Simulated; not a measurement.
**SnTe: trial inputs**

The task: vary one input for SnTe at random, run each variation, and where one fails, undo its changes one group at a time.

Computed with an electronic-structure code (DFT PBE, scalar-relativistic, plane waves, PAW for the reference; the trials change it, as their inputs show, unless a step's input says otherwise).

6 further runs of the same task are left out: 6 set aside as unsound or not needed.

### 1 The system as given

It takes space group F-43m (No. 216, cubic). The conventional cell has a = 7.222 Å, b = 7.222 Å, c = 7.222 Å, α = 90.00°, β = 90.00°, γ = 90.00°. Around Sn (site symmetry -43m) lie 4 Te at 3.13 Å. Te (site symmetry -43m) is surrounded by 4 Sn at 3.13 Å.

Coordinates:

```
CELL_PARAMETERS angstrom
0.00000 3.61115 3.61115
3.61115 0.00000 3.61115
3.61115 3.61115 0.00000
ATOMIC_POSITIONS crystal
Sn 0.00000 0.00000 0.00000
Te 0.75000 0.75000 0.75000
```

Source of the structure: the Materials Project (structure only). It is taken as it stands there.

### 2 The reference input

File input.yaml:

```yaml
crystal:
  lattice:
    - [0.0, 3.611146, 3.611146]
    - [3.611146, 0.0, 3.611146]
    - [3.611146, 3.611146, 0.0]
  atoms:
    - { symbol: Sn, position: [0.0, 0.0, 0.0] }
    - { symbol: Te, position: [0.75, 0.75, 0.75] }
basis:
  ecutwfc: 420
kpoints:
  mp_grid: { grid: [4, 4, 4] }
hamiltonian:
  xc: pbe
scf:
  occupations: { method: gaussian, width: 0.1 }
output:
  forces: true
  stress: true
  eigenvalues: true
```

It was run beforehand and gave: -6502.1278 eV/atom at zero smearing, pressure -0.28 GPa, largest force 0.000 eV/Å, gap on the mesh 0.10 eV, in 7 SCF cycles and 8.1 s.

Settings here are deliberately varied, not converged. Energies are extrapolated to zero smearing. Many trials also carry a cap on SCF cycles, which stays when other changes are undone.

### 3 Trial 1

Changes to input.yaml since step 2:

```diff
@@ -10,4 +10,5 @@
   ecutwfc: 420
+  xc_grid: 2
 kpoints:
-  mp_grid: { grid: [4, 4, 4] }
+  mp_grid: { kspacing: 1.3 }
 hamiltonian:
```

Run with:

```console
$ dft run input.yaml --threads 1 --pin off --max-ram 1331MiB --backend cpu --events-out ev --progress --plain --runs-dir out
```

Output, cut to the lines that bear on the results:

```text
Warning: RAYON_NUM_THREADS=1 ignored (pool sized by the plan → 1); use --threads N
[...]
Pseudopotentials: kind: paw
Pseudopotential: Sn, paw, valence charge 14, recommended cutoff 420 eV (normal), Sn.paw
Pseudopotential: Te, paw, valence charge 16, recommended cutoff 420 eV (normal), Te.paw
Functional definition: PBE
[...]
Crystal: 2 atoms, lattice volume = 94.181 Å³
Basis set: ecut = 420 eV, 1837 PW (Γ), exchange–correlation on 72×72×72 points (8 copies of the dense FFT grid, shifted against one another)
Bands: 19, of which v1, the nominal top of the filled ones, is band 15 counted from 1 (14 counted from 0)
Symmetry: 24 space group operations
Space group: F-43m (ITA 216), of the structure as read, at distance tolerance 4.5e-5 Å
k-points: 3 of 8
[...]
SCF iter   1: F=—  HF=-13004.557428 eV  |F-HF|=—  |Δ(HF+E_count)|=         —  Δρ=3.11e-3  dr2=2.57e-2  ethr=1.77e-3  ⟨swp⟩=6.0  Hψ=295  notcnv=0
[...]
SCF iter   7: F=-13004.556481 eV  HF=-13004.556481 eV  |F-HF|=1.16e-8  |Δ(HF+E_count)|=   5.19e-8  Δρ=3.71e-6  dr2=9.67e-9  ethr=3.33e-10  ⟨swp⟩=6.7  Hψ=270  notcnv=0
[...]
SCF converged after 7 iterations
Free energy (F): -13004.556481 eV
[...]
E sigma→0 (E₀):  -13004.556481 eV
Fermi energy:    4.701661 eV
[...]
--- Forces (eV/Å), atoms counted from 1 ---
  atom   1  Sn     0.00000000    -0.00000000     0.00000000
  atom   2  Te    -0.00000000     0.00000000    -0.00000000
[...]
--- Stress (GPa, compression-positive) ---
       -1.223385      -0.000000      -0.000000
        0.000000      -1.223385       0.000000
       -0.000000       0.000000      -1.223385
  P = ⅓ Tr σ = -1.2234 GPa (-12.234 kbar)
--- Band table (eV) ---
  k-point 0: bands = ["-31.6780", "-31.6780", "-31.6780", "-31.6780", "-31.6780", "-16.8893", "-16.8893", "-16.8893", "-16.8810", "-16.8810", "-6.5503", "-0.2257", "3.0509", "3.0509", "3.0509", "5.9861", "5.9861", "5.9861", "9.0611"]
[...]
```

Run time: 4.7 s. Hardware: 1 thread of an x86-64 CPU, shared host; peak memory 0.33 GiB.

The run converges in 7 SCF iterations on 3 irreducible k-points: energy 150 meV per atom below the reference, pressure -1.22 GPa, gap between the k-points 0.81 eV.

### 4 Trial 2

File input.yaml:

```yaml
crystal:
  lattice:
    - [0.0, 3.611146, 3.611146]
    - [3.611146, 0.0, 3.611146]
    - [3.611146, 3.611146, 0.0]
  atoms:
    - { symbol: Sn, position: [0.0, 0.0, 0.0] }
    - { symbol: Te, position: [0.6807698996, 0.8192301004, 0.8192301004] }
basis:
  ecutwfc: 420
kpoints:
  mp_grid: { grid: [1, 1, 1], shift: [0.5, 0.5, 0] }
hamiltonian:
  xc: revpbe
scf:
  occupations: { method: fixed }
  self_checks: high
output:
  forces: true
  stress: true
  eigenvalues: true
```

Run with:

```console
$ dft run input.yaml --threads 1 --pin off --max-ram 1331MiB --backend cpu --events-out ev --progress --plain --runs-dir out
```

Output, cut to the lines that bear on the results:

```text
[...]
SCF converged after 7 iterations
Free energy (F): -13017.090092 eV
[...]
E sigma→0 (E₀):  -13017.090092 eV
Fermi energy:    4.250326 eV
[...]
--- Forces (eV/Å), atoms counted from 1 ---
  atom   1  Sn     2.76385513     0.00000000     0.00000000
  atom   2  Te    -2.76380397     0.00000000     0.00000000
[...]
--- Stress (GPa, compression-positive) ---
        5.127307       0.000000       0.000000
        0.000000       4.737846       0.166349
        0.000000       0.166348     -19.999430
  P = ⅓ Tr σ = -3.3781 GPa (-33.781 kbar)
--- Band table (eV) ---
  k-point 0: bands = ["-32.1680", "-32.1679", "-32.0331", "-31.9881", "-31.9589", "-17.3491", "-17.3337", "-17.2854", "-17.2089", "-17.1812", "-6.0900", "-2.8554", "1.9247", "2.0962", "4.2503", "4.9218", "8.6778", "8.9198", "10.4661"]
```

Run time: 4.7 s. Hardware: 1 thread of an x86-64 CPU, shared host; peak memory 0.32 GiB.

The run converges in 7 SCF iterations on 1 irreducible k-points: pressure -3.38 GPa, largest force 2.764 eV/Å, gap between the k-points 0.67 eV. Forces of this functional on these PAW sets can be off by 10 %.

### 5 Trial 3

Changes to input.yaml since step 2:

```diff
@@ -13,3 +13,3 @@
 hamiltonian:
-  xc: pbe
+  xc: rpbe
 scf:
```

Run with:

```console
$ dft run input.yaml --threads 1 --pin off --max-ram 1331MiB --backend cpu --events-out ev --progress --plain --runs-dir out
```

Output, cut to the lines that bear on the results:

```text
[...]
SCF converged after 7 iterations
Free energy (F): -13021.848736 eV
[...]
E sigma→0 (E₀):  -13021.847249 eV
Entropy (-TS):   -0.002975 eV (-1.487 meV/atom)
Fermi energy:    5.263384 eV
[...]
--- Forces (eV/Å), atoms counted from 1 ---
  atom   1  Sn     0.00000000     0.00000000     0.00000000
  atom   2  Te    -0.00000000     0.00000000    -0.00000000
[...]
--- Stress (GPa, compression-positive) ---
        0.813298      -0.000000      -0.000000
        0.000000       0.813298       0.000000
       -0.000000       0.000000       0.813298
  P = ⅓ Tr σ = 0.8133 GPa (8.133 kbar)
--- Band table (eV; the first three rows and the last of 8) ---
  k-point 0: bands = ["-31.5243", "-31.5243", "-31.5243", "-31.5224", "-31.5224", "-16.7507", "-16.7507", "-16.7507", "-16.7434", "-16.7434", "-6.3882", "-0.0096", "3.1696", "3.1696", "3.1696", "6.1554", "6.1554", "6.1554", "9.5376"]
[...]
```

Wall time 7.1 s (1 thread of an x86-64 CPU, shared host); peak memory 0.35 GiB.

The run converges in 7 SCF iterations on 8 irreducible k-points: pressure 0.81 GPa, gap between the k-points 0.19 eV.

### 6 Trial 4

Changes to input.yaml since step 2:

```diff
@@ -9,9 +9,12 @@
 basis:
-  ecutwfc: 420
+  ecutwfc: 160
+  ecutrho_ratio: 5
 kpoints:
-  mp_grid: { grid: [4, 4, 4] }
+  mp_grid: { grid: [1, 3, 5], shift: [0.5, 0.5, 0.5] }
 hamiltonian:
   xc: pbe
+  hubbard: { sites: [{ species: Te, l: g, u_eff: 5.0 }] }
 scf:
-  occupations: { method: gaussian, width: 0.1 }
+  occupations: { method: tetrahedron }
+  max_iter: 67
 output:
```

Run with:

```console
$ dft run input.yaml --threads 1 --pin off --max-ram 1331MiB --backend cpu --events-out ev --progress --plain --runs-dir out
```

Output:

```text
Error: YAML parse error: error: line 16 column 12: hamiltonian.hubbard: unknown variant `g`, expected one of `s`, `p`, `d`, `f`
  --> <input>:16:12
   |
14 | hamiltonian:
15 |   xc: pbe
16 |   hubbard: { sites: [{ species: Te, l: g, u_eff: 5.0 }] }
   |            ^ hamiltonian.hubbard: unknown variant `g`, expected one of `s`, `p`, `d`, `f`
17 | scf:
18 |   occupations: { method: tetrahedron }
   |
```

Run time: 0.03 s. Hardware: 1 thread, shared host; peak memory 0.05 GiB.

The program refuses the input.

### 7 Trial 4, with the Hubbard term set back

Changes to input.yaml since step 6:

```diff
@@ -15,3 +15,2 @@
   xc: pbe
-  hubbard: { sites: [{ species: Te, l: g, u_eff: 5.0 }] }
 scf:
```

Run with:

```console
$ dft run input.yaml --threads 1 --pin off --max-ram 1331MiB --backend cpu --events-out ev --progress --plain --runs-dir out
```

Output, cut to the lines that bear on the results:

```text
Warning: output.forces, output.stress, relax.cell or npt_langevin: where a Kohn–Sham band that disperses or a degenerate level is filled in part under the method tetrahedron, the forces or the stress that this run publishes need not agree with its energy (scf.occupations.method in the [...]
Warning: basis.ecutwfc = 160 eV is below the records' recommended 420 eV, and the density's cutoff is lower with it unless basis.ecutrho_ratio is high enough to keep the records' density cutoff: compare with a run at a higher cutoff
Warning: basis.ecutrho_ratio = 5 (ecutrho = 800 eV) is below the records' recommended 1680 eV
Warning: crystal.symmetry: narrowed to the stabiliser of the k-point mesh — unitary ops 24 → 1; excluded 23 operations that carry a point of the 1×3×5 mesh (shift [0.5, 0.5, 0.5]) off the mesh (the run samples exactly the mesh kpoints.mp_grid names, as under crystal.symmetry.detect: [...]
Warning: RAYON_NUM_THREADS=1 ignored (pool sized by the plan → 1); use --threads N
band count auto-derived: 20 (N_el = 30.0; filled up to band 15; 19 by the electrons, moments and atoms)
[...]
Pseudopotentials: kind: paw
Pseudopotential: Sn, paw, valence charge 14, recommended cutoff 420 eV (normal), Sn.paw
Pseudopotential: Te, paw, valence charge 16, recommended cutoff 420 eV (normal), Te.paw
Functional definition: PBE
[...]
Bands: 20, of which v1, the nominal top of the filled ones, is band 15 counted from 1 (14 counted from 0)
Symmetry: 1 space group operations
k-points: 8 of 15 (time reversal used)
[...]
SCF iter   1: F=—  HF=-12951.003966 eV  |F-HF|=—  |Δ(HF+E_count)|=         —  Δρ=1.33e-1  dr2=9.07e0  ethr=1.77e-3  ⟨swp⟩=6.9  Hψ=745  notcnv=0
[...]
SCF iter   8: F=-12942.423156 eV  HF=-12942.423156 eV  |F-HF|=5.80e-9  |Δ(HF+E_count)|=   2.41e-7  Δρ=6.01e-6  dr2=3.78e-8  ethr=3.33e-10  ⟨swp⟩=8.0  Hψ=647  notcnv=0
[...]
SCF converged after 8 iterations
Stability not checked: this state was not tested for a lower state beside it, because cold or Methfessel-Paxton smearing, or corrected tetrahedra, fill the levels in a way that the test cannot read (fill_not_monotonic; see scf.lower_state_search)
Free energy (F): -12942.423156 eV
[...]
E sigma→0 (E₀):  -12942.423156 eV
Fermi energy:    4.448525 eV
[...]
--- Forces (eV/Å), atoms counted from 1 ---
  atom   1  Sn     0.66044572    -0.00641545     0.13724336
  atom   2  Te    -0.66046765     0.00632297    -0.13734149
[...]
--- Stress (GPa, compression-positive) ---
       -1.690313       0.136270      -0.042439
        0.136271      -7.733175      -6.861676
       -0.042438      -6.861676      -7.683648
  P = ⅓ Tr σ = -5.7024 GPa (-57.024 kbar)
--- Band table (eV; the first three rows and the last of 8) ---
  k-point 0: bands = ["-35.5468", "-35.3698", "-35.1959", "-35.0686", "-34.6795", "-20.0386", "-19.8518", "-19.7338", "-19.6485", "-19.3621", "-6.9460", "-2.8142", "1.7866", "2.3835", "3.4548", "6.5762", "7.0877", "7.6490", "10.7668", "11.1534"]
[...]
```

Run time: 4.7 s. Hardware: 1 thread of an x86-64 CPU, shared host; peak memory 0.29 GiB.

The run converges in 8 SCF iterations on 8 irreducible k-points: energy 30.92 eV per atom above the reference, pressure -5.70 GPa, largest force 0.675 eV/Å, gap between the k-points 0.75 eV. It warns that the cutoff lies under the recommended one; that the mesh lowers the symmetry; that forces and stress under tetrahedra may miss the energy's slope.

(Part 1 of 2 ends here.)
